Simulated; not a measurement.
**Hf2Ni: other elements on the same sites**

The structure type of Hf2Ni is kept and its elements are changed: Hf → Ir. Wanted are volume, gap and formation energy of each.

Program: an electronic-structure code. Level of theory: DFT PBEsol, scalar-relativistic, plane waves, PAW. These are calculated values, not measurements.

1 further run of the same task is left out (set aside as unsound or not needed). Runs told in other sessions of the task aren't counted.

**1. Starting point**

It takes space group I4/mcm (No. 140, tetragonal). Conventional cell: a = 6.348 Å, b = 6.348 Å, c = 5.142 Å, α = 90.00°, β = 90.00°, γ = 90.00°. Around Hf (site symmetry m2m) lie 4 Ni at 2.70 Å and 3 Hf at 2.94 to 3.00 Å. Ni (site symmetry 422) has 2 Ni at 2.57 Å and 8 Hf at 2.70 Å in its first shell of neighbours.

As a file:

```cif
data_structure
_symmetry_space_group_name_H-M 'P 1'
_symmetry_Int_Tables_number 1
_cell_length_a 5.1728
_cell_length_b 5.1728
_cell_length_c 5.1728
_cell_angle_alpha 104.304
_cell_angle_beta 104.304
_cell_angle_gamma 120.390
_cell_volume 103.60
loop_
_atom_site_label
_atom_site_type_symbol
_atom_site_fract_x
_atom_site_fract_y
_atom_site_fract_z
_atom_site_occupancy
Hf1 Hf 0.66378 0.16378 0.82757 1
Hf2 Hf 0.16378 0.33622 0.50000 1
Hf3 Hf 0.33622 0.83622 0.17243 1
Hf4 Hf 0.83622 0.66378 0.50000 1
Ni1 Ni 0.25000 0.25000 0.00000 1
Ni2 Ni 0.75000 0.75000 0.00000 1
```

This cell was relaxed beforehand with the same method: volume 17.27 Å³/atom, gap on the mesh none (metal).

**2. Hf → Ir: the starting cell**

The start of NiIr2: fractional positions of relaxed Hf2Ni, cell scaled by 0.900, a guess from tabulated radii. Atoms that may carry a moment start with parallel spins.

**3. A first look at the start (NiIr2)**

Input file input.yaml:

```yaml
crystal:
  lattice:
    - [-2.8552902567, 2.8552902567, 2.313056707]
    - [2.8552902567, -2.8552902567, 2.313056707]
    - [2.8552902567, 2.8552902567, -2.313056707]
  atoms:
    - { symbol: Ir, position: [0.6637845046, 0.1637845046, 0.8275690092] }
    - { symbol: Ir, position: [0.1637845046, 0.3362154954, 0.5] }
    - { symbol: Ir, position: [0.3362154954, 0.8362154954, 0.1724309908] }
    - { symbol: Ir, position: [0.8362154954, 0.6637845046, 0.5] }
    - { symbol: Ni, position: [0.25, 0.25, 0.0], spin: 2.0 }
    - { symbol: Ni, position: [0.75, 0.75, 0.0], spin: 2.0 }
basis:
  ecutwfc: 420
kpoints:
  mp_grid: { grid: [6, 6, 6] }
hamiltonian:
  xc: pbesol
scf:
  occupations: { method: gaussian, width: 0.1 }
  lower_state_search: "off"
output:
  forces: true
  stress: true
  eigenvalues: true
  populations: true
magnetization:
  spin_polarized: true
```

On the command line:

```
$ dft run input.yaml --threads 1 --pin off --max-ram 2560MiB --backend cpu --events-out ev --progress --plain --runs-dir out
```

The program printed (excerpt; [...] marks lines left out):

```text
[...]
SCF converged after 25 iterations
Magnetization: 0.0003 μB (52.0002 up, 51.9998 down)
Absolute magnetization: 0.0003 μB (∫|ρ↑−ρ↓|, with the PAW one-centre terms)
Spin contamination: 0.0000 ħ² per cell (⟨S²⟩ above its minimum at these occupations)
Per-site moments (μB) at R_I (Å): [(2.32049518319318e-5, 1.001848410545149), (2.3204951832248754e-5, 1.0018484105451493), (2.320495183213301e-5, 1.0018484105451493), (2.3204951831998487e-5, 1.001848410545149), (0.00011287267796318735, 0.9541358916374998), (0.00011287267796334288, [...]
Free energy (F): -58803.577541 eV
[...]
E sigma→0 (E₀):  -58803.554054 eV
Entropy (-TS):   -0.046973 eV (-7.829 meV/atom)
Fermi energy:    24.637725 eV
[...]
  atom   4  Ir    -0.94871562     0.94871562     0.00000000
  atom   5  Ni    -0.00000000     0.00000000    -0.00000000
  atom   6  Ni     0.00000000     0.00000000     0.00000000
[...]
--- Stress (GPa, compression-positive) ---
       15.972617      -0.000000      -0.000000
       -0.000000      15.972617       0.000000
       -0.000000       0.000000      12.910019
  P = ⅓ Tr σ = 14.9518 GPa (149.518 kbar)
--- Band table (eV; the first three rows and the last of 60) ---
[...]
--- Löwdin populations: 6 sites ---
  site symbol       q [e]    m [muB]
     0     Ir     16.8696     0.0000
     1     Ir     16.8696     0.0000
     2     Ir     16.8696     0.0000
     3     Ir     16.8696     0.0000
     4     Ni     17.6774     0.0001
     5     Ni     17.6774     0.0001
  spilling = 0.011217 (of n_electrons = 104.000000)
```

Run time: 30 s. Hardware: 1 thread of Oxide Virtual Turin-like (Zen 5), shared host; peak memory 0.54 GiB.

Per atom:

| atom | Löwdin electrons |
| --- | --- |
| Ir1 | 16.87 |
| Ir2 | 16.87 |
| Ir3 | 16.87 |
| Ir4 | 16.87 |
| Ni5 | 17.68 |
| Ni6 | 17.68 |

The Löwdin counts miss 1.17 of the 104 electrons, which the atomic orbitals do not span, so they are no charges.

From the probe: pressure 15.0 GPa, largest force 1.34 eV/Å, gap on this mesh none (metal). Stress or forces are large, so a loose relaxation on a coarse mesh comes first.

(Part 1 of 3 ends here.)
